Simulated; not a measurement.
# SnClF: properties of a relaxed candidate, part 3 of 3

This session takes a relaxed cell of SnClF and sets out to compute bands, density of states and charges, tighten the relaxation and test it by its phonons.

DFT PBE, scalar-relativistic, plane waves, PAW. The steps go on from the part before.

### Step 6. Changing settings: ecutrho_ratio 9, mp_grid.shift [0.5, 0.5, 0.5]

The input, input.yaml:

```yaml
crystal:
  lattice:
    - [6.327225888, 0.0, 0.0]
    - [0.0, 4.4204180079, 0.0]
    - [0.0, 0.0, 10.8873070784]
  atoms:
    - { symbol: Sn, position: [0.2170284954, 0.25, 0.5749061726] }
    - { symbol: Sn, position: [0.2829715046, 0.75, 0.0749061726] }
    - { symbol: Sn, position: [0.7170284954, 0.25, 0.9250938274] }
    - { symbol: Sn, position: [0.7829715046, 0.75, 0.4250938274] }
    - { symbol: Cl, position: [0.4020111516, 0.25, 0.367347821] }
    - { symbol: Cl, position: [0.0979888484, 0.75, 0.867347821] }
    - { symbol: Cl, position: [0.9020111516, 0.25, 0.132652179] }
    - { symbol: Cl, position: [0.5979888484, 0.75, 0.632652179] }
    - { symbol: F, position: [0.3990629528, 0.25, 0.0224945227] }
    - { symbol: F, position: [0.1009370472, 0.75, 0.5224945227] }
    - { symbol: F, position: [0.8990629528, 0.25, 0.4775054773] }
    - { symbol: F, position: [0.6009370472, 0.75, 0.9775054773] }
basis:
  ecutwfc: 420
  ecutrho_ratio: 9
kpoints:
  mp_grid: { grid: [4, 6, 2], shift: [0.5, 0.5, 0.5] }
hamiltonian:
  xc: pbe
scf:
  occupations: { method: fixed }
output:
  forces: true
  eigenvalues: true
  stress: true
```

Command:

```console
$ dft run input.yaml --threads 1 --pin off --max-ram 2560MiB --backend cpu --events-out ev --progress --plain --runs-dir out
```

Output:

```text
Warning: RAYON_NUM_THREADS=1 ignored (pool sized by the plan → 1); use --threads N
Engine: dft, aarch64-unknown-linux-gnu
Pseudopotentials: kind: paw
Pseudopotential: Sn, paw, valence charge 14, recommended cutoff 420 eV (normal), Sn.paw
Pseudopotential: Cl, paw, valence charge 7, recommended cutoff 420 eV (normal), Cl.paw
Pseudopotential: F, paw, valence charge 7, recommended cutoff 420 eV (normal), F.paw
Functional definition: PBE
  parameter kappa = 0.804
  parameter beta = 0.06672455060314922
  exchange = pbe_x(kappa = kappa, mu = beta*pi^2/3)
  correlation = pbe_c(beta = beta)
Crystal: 12 atoms, lattice volume = 304.507 Å³
Basis set: ecut = 420 eV, 5987 PW (Γ), exchange–correlation on 128×90×240 points (8 copies of the dense FFT grid, shifted against one another)
Bands: 68, of which v1, the nominal top of the filled ones, is band 56 counted from 1 (55 counted from 0)
Symmetry: 8 space group operations
Space group: Pnma (ITA 62), of the structure as read, at distance tolerance 6.7e-5 Å
k-points: 6 of 48
Non-local potential: Sn, projectors of the file, l = 0: 2, l = 1: 2, l = 2: 2, l = 3: 2
Non-local potential: Cl, projectors of the file, l = 0: 2, l = 1: 2, l = 2: 2
Non-local potential: F, projectors of the file, l = 0: 2, l = 1: 2, l = 2: 1
PAW form: soft (Blöchl's): semilocal exchange-correlation on the pseudo side does not see the compensation charge
PAW one-centre angular grid: Sn, 590 points (default); XC on 64 Gauss nodes
PAW one-centre angular grid: Cl, 110 points (default); XC on 64 Gauss nodes
PAW one-centre angular grid: F, 110 points (default); XC on 64 Gauss nodes
Initial density: superposition of atomic densities (neutral atoms: chi_scale 0, normalization atom), corrected by the library's trained network
Initial wavefunctions: pseudopotential atomic-orbital guess
Functional: x = pbe(κ = 0.804, μ = 0.2195149727645171), c = pbe(β = 0.06672455060314922)
SCF iter   1: F=—  HF=-31657.080855 eV  |F-HF|=—  |Δ(HF+E_count)|=         —  Δρ=1.22e-3  dr2=2.96e-3  ethr=1.77e-3  ⟨swp⟩=5.0  Hψ=1326  notcnv=0  defer=53
preconditioner: auto → Resta (q_TF=auto, 2.309 Å⁻¹)  ε∞=2.9  [insulator: Δε(μ)=3.782 eV  Ē_g=16.292 eV  n_scr=66 (ndim 8)  ℏωp=22.5 eV  f_vac=0.136  ε∞_Penn≈2.9]
SCF iter   2: F=—  HF=-31657.082974 eV  |F-HF|=—  |Δ(HF+E_count)|=   2.12e-3  Δρ=6.05e-4  dr2=5.77e-4  ethr=2.64e-6  ⟨swp⟩=3.0  Hψ=867  notcnv=0  defer=60
SCF iter   3: F=—  HF=-31657.083468 eV  |F-HF|=—  |Δ(HF+E_count)|=   4.94e-4  Δρ=3.04e-4  dr2=1.44e-4  ethr=5.15e-7  ⟨swp⟩=2.0  Hψ=722  notcnv=0  defer=42
automatic band count: iteration 3 solves 65 bands in place of 68: the levels show a gap, and the empty bands left out lie too high to hold charge; the band table lists the bands solved (type scf.n_extra_bands for more)
SCF iter   4: F=—  HF=-31657.083734 eV  |F-HF|=—  |Δ(HF+E_count)|=   2.65e-4  Δρ=5.99e-5  dr2=8.33e-6  ethr=1.28e-7  ⟨swp⟩=2.0  Hψ=551  notcnv=0  defer=42
SCF iter   5: F=—  HF=-31657.083595 eV  |F-HF|=—  |Δ(HF+E_count)|=   1.39e-4  Δρ=1.50e-5  dr2=7.13e-7  ethr=7.43e-9  ⟨swp⟩=2.0  Hψ=563  notcnv=0  defer=17
SCF iter   6: F=-31657.083596 eV  HF=-31657.083596 eV  |F-HF|=6.33e-8  |Δ(HF+E_count)|=   1.44e-6  Δρ=3.26e-6  dr2=3.11e-8  ethr=8.93e-11  ⟨swp⟩=11.0  Hψ=1968  notcnv=0
SCF 1 converged in 6 iterations: F = -31657.083596 eV  dr2 = 3.11e-8
SCF converged after 6 iterations
Free energy (F): -31657.083596 eV
Harris-Foulkes:  -31657.083596 eV  (|F-HF|=6.33e-8)
Internal energy: -31657.083596 eV  (E = F + TS)
E sigma→0 (E₀):  -31657.083596 eV
Fermi energy:    2.827861 eV
--- Per-component energies (eV) ---
  E_band       = -922.936802
  E_kinetic    = 2202.971674
  E_local      = -9682.319340  (includes V_loc(G=0)·N_el)
  E_nonlocal   = 275.291524
  E_hartree    = 4601.982506
  E_xc         = -2278.417567
  E_vxc        = -1279.178434  (∫ρ·V_xc dr)
  E_paw        = -19966.625643  (= ΣΔE_a)
  E_vpaw       = -1643.673048  (= ΣTr[D̂ρ^β])
  E_aug_tail   = 0.000005  (compensation charges beyond the density's cutoff)
  E_ewald      = -6809.966756
  E_smearing   = -0.000000  (= −TS)
  E_closure    = 0.000000  (closes the sum)
  Σ components = -31657.083596   (vs F -31657.083596, Δ=0.00e0)
--- Forces (eV/Å), atoms counted from 1 ---
  atom   1  Sn    -0.00016625     0.00000000     0.00003799
  atom   2  Sn     0.00016625     0.00000000     0.00003799
  atom   3  Sn    -0.00016625     0.00000000    -0.00003799
  atom   4  Sn     0.00016625     0.00000000    -0.00003799
  atom   5  Cl    -0.00049107     0.00000000     0.00002092
  atom   6  Cl     0.00049107     0.00000000     0.00002092
  atom   7  Cl    -0.00049107     0.00000000    -0.00002092
  atom   8  Cl     0.00049107     0.00000000    -0.00002092
  atom   9  F      0.00020385     0.00000000    -0.00015730
  atom  10  F     -0.00020385     0.00000000    -0.00015730
  atom  11  F      0.00020385     0.00000000     0.00015730
  atom  12  F     -0.00020385     0.00000000     0.00015730
  max |Σ_I F_I| component: 4.77e-18 eV/Å
--- Stress (GPa, compression-positive) ---
       -0.000980      -0.000000       0.000000
       -0.000000      -0.000272       0.000000
        0.000000       0.000000       0.001437
  P = ⅓ Tr σ = 0.0001 GPa (0.001 kbar)
--- Band table (eV; the first three rows and the last of 6) ---
  k-point 0: bands = ["-19.6468", "-19.6467", "-19.2506", "-19.2505", "-17.1943", "-17.1942", "-17.1909", "-17.1908", "-17.1652", "-17.1651", "-17.1558", "-17.1549", "-17.1272", "-17.1272", "-17.1227", "-17.1226", "-17.1192", "-17.1187", "-17.1097", "-17.1093", "-17.0484", "-17.0478", "-16.8910", "-16.8910", "-10.6548", "-10.6118", "-10.4225", "-10.3785", "-3.5339", "-3.4344", "-2.2109", "-2.1950", "-1.9826", "-1.9080", "-1.4573", "-1.3074", "-0.9828", "-0.9220", "-0.4327", "-0.4177", "-0.1952", "-0.1274", "0.1825", "0.3056", "0.8985", "0.9517", "1.3931", "1.4815", "1.5297", "1.6612", "1.7985", "1.8639", "1.9412", "2.2029", "2.6889", "2.8279", "7.0899", "7.1599", "7.4364", "7.7617", "7.9423", "8.2287", "8.3067", "8.3802", "8.7317"]
  k-point 1: bands = ["-19.5785", "-19.5784", "-19.2858", "-19.2858", "-17.1930", "-17.1929", "-17.1883", "-17.1882", "-17.1631", "-17.1630", "-17.1546", "-17.1541", "-17.1283", "-17.1282", "-17.1274", "-17.1273", "-17.1168", "-17.1164", "-17.1073", "-17.1071", "-17.0435", "-17.0430", "-16.9303", "-16.9303", "-10.6099", "-10.5691", "-10.4369", "-10.3959", "-3.8346", "-3.7570", "-2.8018", "-2.7901", "-1.4782", "-1.4656", "-1.3013", "-1.1996", "-0.8530", "-0.8052", "-0.2969", "-0.2205", "-0.0479", "0.0699", "0.1129", "0.1571", "0.8684", "0.9805", "1.2567", "1.3362", "1.5692", "1.6923", "1.7154", "1.8114", "2.2058", "2.3507", "2.5833", "2.8018", "6.7325", "6.9886", "7.2056", "7.5736", "7.8831", "7.9412", "8.0467", "8.3689", "8.5836"]
  k-point 2: bands = ["-19.4697", "-19.4696", "-19.3616", "-19.3615", "-17.1876", "-17.1875", "-17.1842", "-17.1841", "-17.1601", "-17.1601", "-17.1558", "-17.1557", "-17.1304", "-17.1301", "-17.1298", "-17.1295", "-17.1121", "-17.1119", "-17.1076", "-17.1075", "-17.0273", "-17.0270", "-16.9861", "-16.9860", "-10.5435", "-10.5116", "-10.4662", "-10.4344", "-3.8619", "-3.8057", "-3.5033", "-3.4760", "-1.0695", "-1.0371", "-0.9114", "-0.8843", "-0.6399", "-0.6098", "-0.4546", "-0.3981", "-0.1358", "-0.0642", "0.1689", "0.1925", "0.9238", "1.0172", "1.1683", "1.2237", "1.5880", "1.6145", "1.7441", "1.7727", "2.3331", "2.4067", "2.6406", "2.7447", "6.6055", "6.7002", "7.1159", "7.2035", "7.5058", "7.6008", "8.0245", "8.1915", "8.7992"]
  k-point 5: bands = ["-19.4694", "-19.4694", "-19.3614", "-19.3613", "-17.1841", "-17.1841", "-17.1824", "-17.1824", "-17.1647", "-17.1647", "-17.1599", "-17.1599", "-17.1308", "-17.1306", "-17.1297", "-17.1296", "-17.1120", "-17.1120", "-17.1076", "-17.1076", "-17.0241", "-17.0240", "-16.9846", "-16.9846", "-10.5374", "-10.5214", "-10.4670", "-10.4509", "-3.7929", "-3.7643", "-3.5048", "-3.4946", "-1.0277", "-0.9759", "-0.9200", "-0.8941", "-0.6102", "-0.5890", "-0.4308", "-0.3547", "-0.0517", "-0.0369", "0.1471", "0.1528", "0.8858", "0.9264", "0.9482", "1.0239", "1.5868", "1.6031", "1.6754", "1.6934", "2.4360", "2.4566", "2.5719", "2.6118", "7.0909", "7.1603", "7.3726", "7.4639", "7.7214", "7.8757", "8.0642", "8.2982", "8.6813"]
```

Wall time 8.9 s (1 thread of Arm Neoverse V1, shared host); peak memory 0.74 GiB.

| run | ending | energy change | pressure (GPa) | gap (eV) | force (eV/Å) | cycles | time |
| --- | --- | --- | --- | --- | --- | --- | --- |
| step 5 | converged | 0 | 0.0 | 3.55 | 0.00 | 65 | 5.6 min |
| variant | converged | 0.0 meV/atom | 0.0 | 3.78 | 0.00 | 6 | 8.9 s |

Changing the numerical grids and k-point mesh moves the energy by 0.0 meV/atom, and the gap on the mesh goes from 3.55 to 3.78 eV. A gap read on a mesh depends on which points the mesh holds, and a coarse mesh shifts the density too.

### Step 7. Phonon dispersion

The input, input.yaml:

```yaml
crystal:
  lattice:
    - [6.327225888, 0.0, 0.0]
    - [0.0, 4.4204180079, 0.0]
    - [0.0, 0.0, 10.8873070784]
  atoms:
    - { symbol: Sn, position: [0.2170284954, 0.25, 0.5749061726] }
    - { symbol: Sn, position: [0.2829715046, 0.75, 0.0749061726] }
    - { symbol: Sn, position: [0.7170284954, 0.25, 0.9250938274] }
    - { symbol: Sn, position: [0.7829715046, 0.75, 0.4250938274] }
    - { symbol: Cl, position: [0.4020111516, 0.25, 0.367347821] }
    - { symbol: Cl, position: [0.0979888484, 0.75, 0.867347821] }
    - { symbol: Cl, position: [0.9020111516, 0.25, 0.132652179] }
    - { symbol: Cl, position: [0.5979888484, 0.75, 0.632652179] }
    - { symbol: F, position: [0.3990629528, 0.25, 0.0224945227] }
    - { symbol: F, position: [0.1009370472, 0.75, 0.5224945227] }
    - { symbol: F, position: [0.8990629528, 0.25, 0.4775054773] }
    - { symbol: F, position: [0.6009370472, 0.75, 0.9775054773] }
basis:
  ecutwfc: 420
kpoints:
  mp_grid: { grid: [4, 6, 2] }
hamiltonian:
  xc: pbe
scf:
  occupations: { method: fixed }
output:
  eigenvalues: true
phonons:
  method: dfpt
  dielectric: true
  rigid_motions: translations
  qmesh: [1, 2, 1]
  temperatures: { t_max: 1000, t_step: 100 }
  qpath:
    path:
      - [[0.0, 0.0, 0.0], [0.5, 0.0, 0.0], [0.5, 0.5, 0.0], [0.0, 0.5, 0.0], [0.0, 0.0, 0.0], [0.0, 0.0, 0.5], [0.5, 0.0, 0.5], [0.5, 0.5, 0.5], [0.0, 0.5, 0.5], [0.0, 0.0, 0.5]]
      - [[0.5, 0.0, 0.0], [0.5, 0.0, 0.5]]
      - [[0.0, 0.5, 0.0], [0.0, 0.5, 0.5]]
      - [[0.5, 0.5, 0.0], [0.5, 0.5, 0.5]]
    npoints: 8
```

Command:

```console
$ dft run input.yaml --threads 1 --pin off --max-ram 2560MiB --backend cpu --events-out ev --progress --plain --runs-dir out
```

Output:

```text
Warning: phonons: the dynamical matrix that this run interpolates holds no multipole term above the dipole-dipole one, and a site of this crystal is no centre of inversion, so its interpolated transverse optical and acoustic branches and sound speeds can stay off near Gamma, and the density of states and the thermodynamics with them. What a run solves at a wave vector of phonons.qpoints, Gamma apart, where the deck admits one, is free of this, and under fd what a larger phonons.supercell samples
Warning: RAYON_NUM_THREADS=1 ignored (pool sized by the plan → 1); use --threads N
[... 10 set-up lines as earlier in the session ...]
Crystal: 12 atoms, lattice volume = 304.507 Å³
Basis set: ecut = 420 eV, 5987 PW (Γ), exchange–correlation on 96×60×160 points (8 copies of the dense FFT grid, shifted against one another)
Bands: 68, of which v1, the nominal top of the filled ones, is band 56 counted from 1 (55 counted from 0)
[... 1 set-up line as earlier in the session ...]
k-points: 28 of 48 (irreducible under 1 space group operation, time reversal used)
[... 10 set-up lines as earlier in the session ...]
SCF iter   1: F=—  HF=-31657.080395 eV  |F-HF|=—  |Δ(HF+E_count)|=         —  Δρ=1.22e-3  dr2=2.98e-3  ethr=1.77e-3  ⟨swp⟩=5.0  Hψ=6180  notcnv=0  defer=242
preconditioner: auto → Resta (q_TF=auto, 2.309 Å⁻¹)  ε∞=2.9  [insulator: Δε(μ)=3.554 eV  Ē_g=16.294 eV  n_scr=66 (ndim 8)  ℏωp=22.5 eV  f_vac=0.135  ε∞_Penn≈2.9]
SCF iter   2: F=—  HF=-31657.082603 eV  |F-HF|=—  |Δ(HF+E_count)|=   2.21e-3  Δρ=6.00e-4  dr2=5.75e-4  ethr=2.66e-6  ⟨swp⟩=3.0  Hψ=4090  notcnv=0  defer=278
SCF iter   3: F=—  HF=-31657.083103 eV  |F-HF|=—  |Δ(HF+E_count)|=   5.00e-4  Δρ=3.03e-4  dr2=1.43e-4  ethr=5.14e-7  ⟨swp⟩=2.0  Hψ=3359  notcnv=0  defer=276
SCF iter   4: F=—  HF=-31657.083363 eV  |F-HF|=—  |Δ(HF+E_count)|=   2.59e-4  Δρ=6.00e-5  dr2=8.28e-6  ethr=1.28e-7  ⟨swp⟩=2.0  Hψ=2553  notcnv=0  defer=275
SCF iter   5: F=—  HF=-31657.083210 eV  |F-HF|=—  |Δ(HF+E_count)|=   1.53e-4  Δρ=1.50e-5  dr2=7.22e-7  ethr=7.39e-9  ⟨swp⟩=2.0  Hψ=2606  notcnv=0  defer=172
SCF iter   6: F=—  HF=-31657.083211 eV  |F-HF|=—  |Δ(HF+E_count)|=   1.46e-6  Δρ=3.31e-6  dr2=3.17e-8  ethr=6.45e-10  ⟨swp⟩=2.0  Hψ=2630  notcnv=0  defer=174
SCF iter   7: F=—  HF=-31657.083212 eV  |F-HF|=—  |Δ(HF+E_count)|=   7.08e-8  Δρ=7.13e-7  dr2=1.44e-9  ethr=2.83e-11  ⟨swp⟩=2.0  Hψ=2628  notcnv=0  defer=175
SCF iter   8: F=—  HF=-31657.083212 eV  |F-HF|=—  |Δ(HF+E_count)|=   3.67e-9  Δρ=1.93e-7  dr2=1.29e-10  ethr=1.29e-12  ⟨swp⟩=2.0  Hψ=3190  notcnv=0  defer=175
SCF iter   9: F=-31657.083212 eV  HF=-31657.083212 eV  |F-HF|=3.64e-11  |Δ(HF+E_count)|=  1.49e-10  Δρ=5.80e-8  dr2=1.07e-11  ethr=1.00e-12  ⟨swp⟩=13.6  Hψ=12563  notcnv=0
SCF 1 converged in 9 iterations: F = -31657.083212 eV  dr2 = 1.07e-11
NSCF: frozen V_eff on 24 k-points
NSCF: frozen V_eff on 24 k-points
DFPT response loops at Γ: preconditioner auto → Resta (q_TF=auto, 2.309 Å⁻¹)  ε∞=4.1 (no band partly filled); β = 1.00, the filter's whole step (`scf.mixing.beta` (0.50) is not read by the response loops at its default; to damp them type it under 1.00, their step now; it binds the ground state too); Broyden in place of MSR1
the run's response loops start from zero, take more passes and end by a threshold: the memory limit or budget leaves too little room for the subspace of the ground state's own states beside the solves, or none could be made (phonons.method)
WARN: field response: the 4×6×2 k-mesh looks too coarse for the field response at k = (-0.5000, 0.0000, 0.0000), direct gap 3.943 eV: take ε∞, Z* and everything formed from them as unconverged in the mesh. The response there varies over an interband length of 1.56 Å as this mesh's differences read it, which a coarse mesh reads short; the mesh's real-space period, 21.77 Å, is under 14 times that, 21.82 Å: for the points inside a basis there was no room: the run's memory limit does not hold the making of the basis; else type a denser kpoints.mp_grid, and compare
```

It took 48 min on 1 thread of Arm Neoverse V1, shared host.

It was stopped at the time limit.

### Step 8. Phonons at the zone centre

Changes to input.yaml since step 7:

```diff
@@ -32,10 +32 @@
   rigid_motions: translations
-  qmesh: [1, 2, 1]
-  temperatures: { t_max: 1000, t_step: 100 }
-  qpath:
-    path:
-      - [[0.0, 0.0, 0.0], [0.5, 0.0, 0.0], [0.5, 0.5, 0.0], [0.0, 0.5, 0.0], [0.0, 0.0, 0.0], [0.0, 0.0, 0.5], [0.5, 0.0, 0.5], [0.5, 0.5, 0.5], [0.0, 0.5, 0.5], [0.0, 0.0, 0.5]]
-      - [[0.5, 0.0, 0.0], [0.5, 0.0, 0.5]]
-      - [[0.0, 0.5, 0.0], [0.0, 0.5, 0.5]]
-      - [[0.5, 0.5, 0.0], [0.5, 0.5, 0.5]]
-    npoints: 8
```

Command:

```console
$ dft run input.yaml --threads 1 --pin off --max-ram 2560MiB --backend cpu --events-out ev --progress --plain --runs-dir out
```

Output:

```text
Warning: RAYON_NUM_THREADS=1 ignored (pool sized by the plan → 1); use --threads N
[... 10 set-up lines as earlier in the session ...]
Crystal: 12 atoms, lattice volume = 304.507 Å³
Basis set: ecut = 420 eV, 5987 PW (Γ), exchange–correlation on 96×60×160 points (8 copies of the dense FFT grid, shifted against one another)
Bands: 68, of which v1, the nominal top of the filled ones, is band 56 counted from 1 (55 counted from 0)
[... 1 set-up line as earlier in the session ...]
k-points: 28 of 48 (irreducible under 1 space group operation, time reversal used)
[... 10 set-up lines as earlier in the session ...]
SCF iter   1: F=—  HF=-31657.080395 eV  |F-HF|=—  |Δ(HF+E_count)|=         —  Δρ=1.22e-3  dr2=2.98e-3  ethr=1.77e-3  ⟨swp⟩=5.0  Hψ=6180  notcnv=0  defer=242
preconditioner: auto → Resta (q_TF=auto, 2.309 Å⁻¹)  ε∞=2.9  [insulator: Δε(μ)=3.554 eV  Ē_g=16.294 eV  n_scr=66 (ndim 8)  ℏωp=22.5 eV  f_vac=0.135  ε∞_Penn≈2.9]
SCF iter   2: F=—  HF=-31657.082603 eV  |F-HF|=—  |Δ(HF+E_count)|=   2.21e-3  Δρ=6.00e-4  dr2=5.75e-4  ethr=2.66e-6  ⟨swp⟩=3.0  Hψ=4090  notcnv=0  defer=278
SCF iter   3: F=—  HF=-31657.083103 eV  |F-HF|=—  |Δ(HF+E_count)|=   5.00e-4  Δρ=3.03e-4  dr2=1.43e-4  ethr=5.14e-7  ⟨swp⟩=2.0  Hψ=3359  notcnv=0  defer=276
SCF iter   4: F=—  HF=-31657.083363 eV  |F-HF|=—  |Δ(HF+E_count)|=   2.59e-4  Δρ=6.00e-5  dr2=8.28e-6  ethr=1.28e-7  ⟨swp⟩=2.0  Hψ=2553  notcnv=0  defer=275
SCF iter   5: F=—  HF=-31657.083210 eV  |F-HF|=—  |Δ(HF+E_count)|=   1.53e-4  Δρ=1.50e-5  dr2=7.22e-7  ethr=7.39e-9  ⟨swp⟩=2.0  Hψ=2606  notcnv=0  defer=172
SCF iter   6: F=—  HF=-31657.083211 eV  |F-HF|=—  |Δ(HF+E_count)|=   1.46e-6  Δρ=3.31e-6  dr2=3.17e-8  ethr=6.45e-10  ⟨swp⟩=2.0  Hψ=2630  notcnv=0  defer=174
SCF iter   7: F=—  HF=-31657.083212 eV  |F-HF|=—  |Δ(HF+E_count)|=   7.08e-8  Δρ=7.13e-7  dr2=1.44e-9  ethr=2.83e-11  ⟨swp⟩=2.0  Hψ=2628  notcnv=0  defer=175
SCF iter   8: F=—  HF=-31657.083212 eV  |F-HF|=—  |Δ(HF+E_count)|=   3.67e-9  Δρ=1.93e-7  dr2=1.29e-10  ethr=1.29e-12  ⟨swp⟩=2.0  Hψ=3190  notcnv=0  defer=175
SCF iter   9: F=-31657.083212 eV  HF=-31657.083212 eV  |F-HF|=3.64e-11  |Δ(HF+E_count)|=  1.49e-10  Δρ=5.80e-8  dr2=1.07e-11  ethr=1.00e-12  ⟨swp⟩=13.6  Hψ=12563  notcnv=0
SCF 1 converged in 9 iterations: F = -31657.083212 eV  dr2 = 1.07e-11
DFPT response loops at Γ: preconditioner auto → Resta (q_TF=auto, 2.309 Å⁻¹)  ε∞=4.1 (no band partly filled); β = 1.00, the filter's whole step (`scf.mixing.beta` (0.50) is not read by the response loops at its default; to damp them type it under 1.00, their step now; it binds the ground state too); Broyden in place of MSR1
the run's response loops start from zero, take more passes and end by a threshold: the memory limit or budget leaves too little room for the subspace of the ground state's own states beside the solves, or none could be made (phonons.method)
WARN: field response: the 4×6×2 k-mesh looks too coarse for the field response at k = (-0.5000, 0.0000, 0.0000), direct gap 3.943 eV: take ε∞, Z* and everything formed from them as unconverged in the mesh. The response there varies over an interband length of 1.56 Å as this mesh's differences read it, which a coarse mesh reads short; the mesh's real-space period, 21.77 Å, is under 14 times that, 21.82 Å: for the points inside a basis there was no room: the run's memory limit does not hold the making of the basis; else type a denser kpoints.mp_grid, and compare
```

It took 16 min on 1 thread of Arm Neoverse V1, shared host.

It was stopped at the time limit.

### Step 9. Results

What follows sums up all 3 parts.

| quantity | value |
| --- | --- |
| gap | 3.53 eV, indirect on the path |

What this shows: It has a gap of 3.53 eV, with the valence top between Y and Γ and the conduction bottom between Y and Γ on the path. Of the projected weight, the top eV of the valence band is Cl 3p (48 %) and Sn 5s (30 %), and the lowest eV of the conduction band Sn 5p (81 %).

Spin-orbit coupling is left out, though the cell holds Sn; it can move the gap.
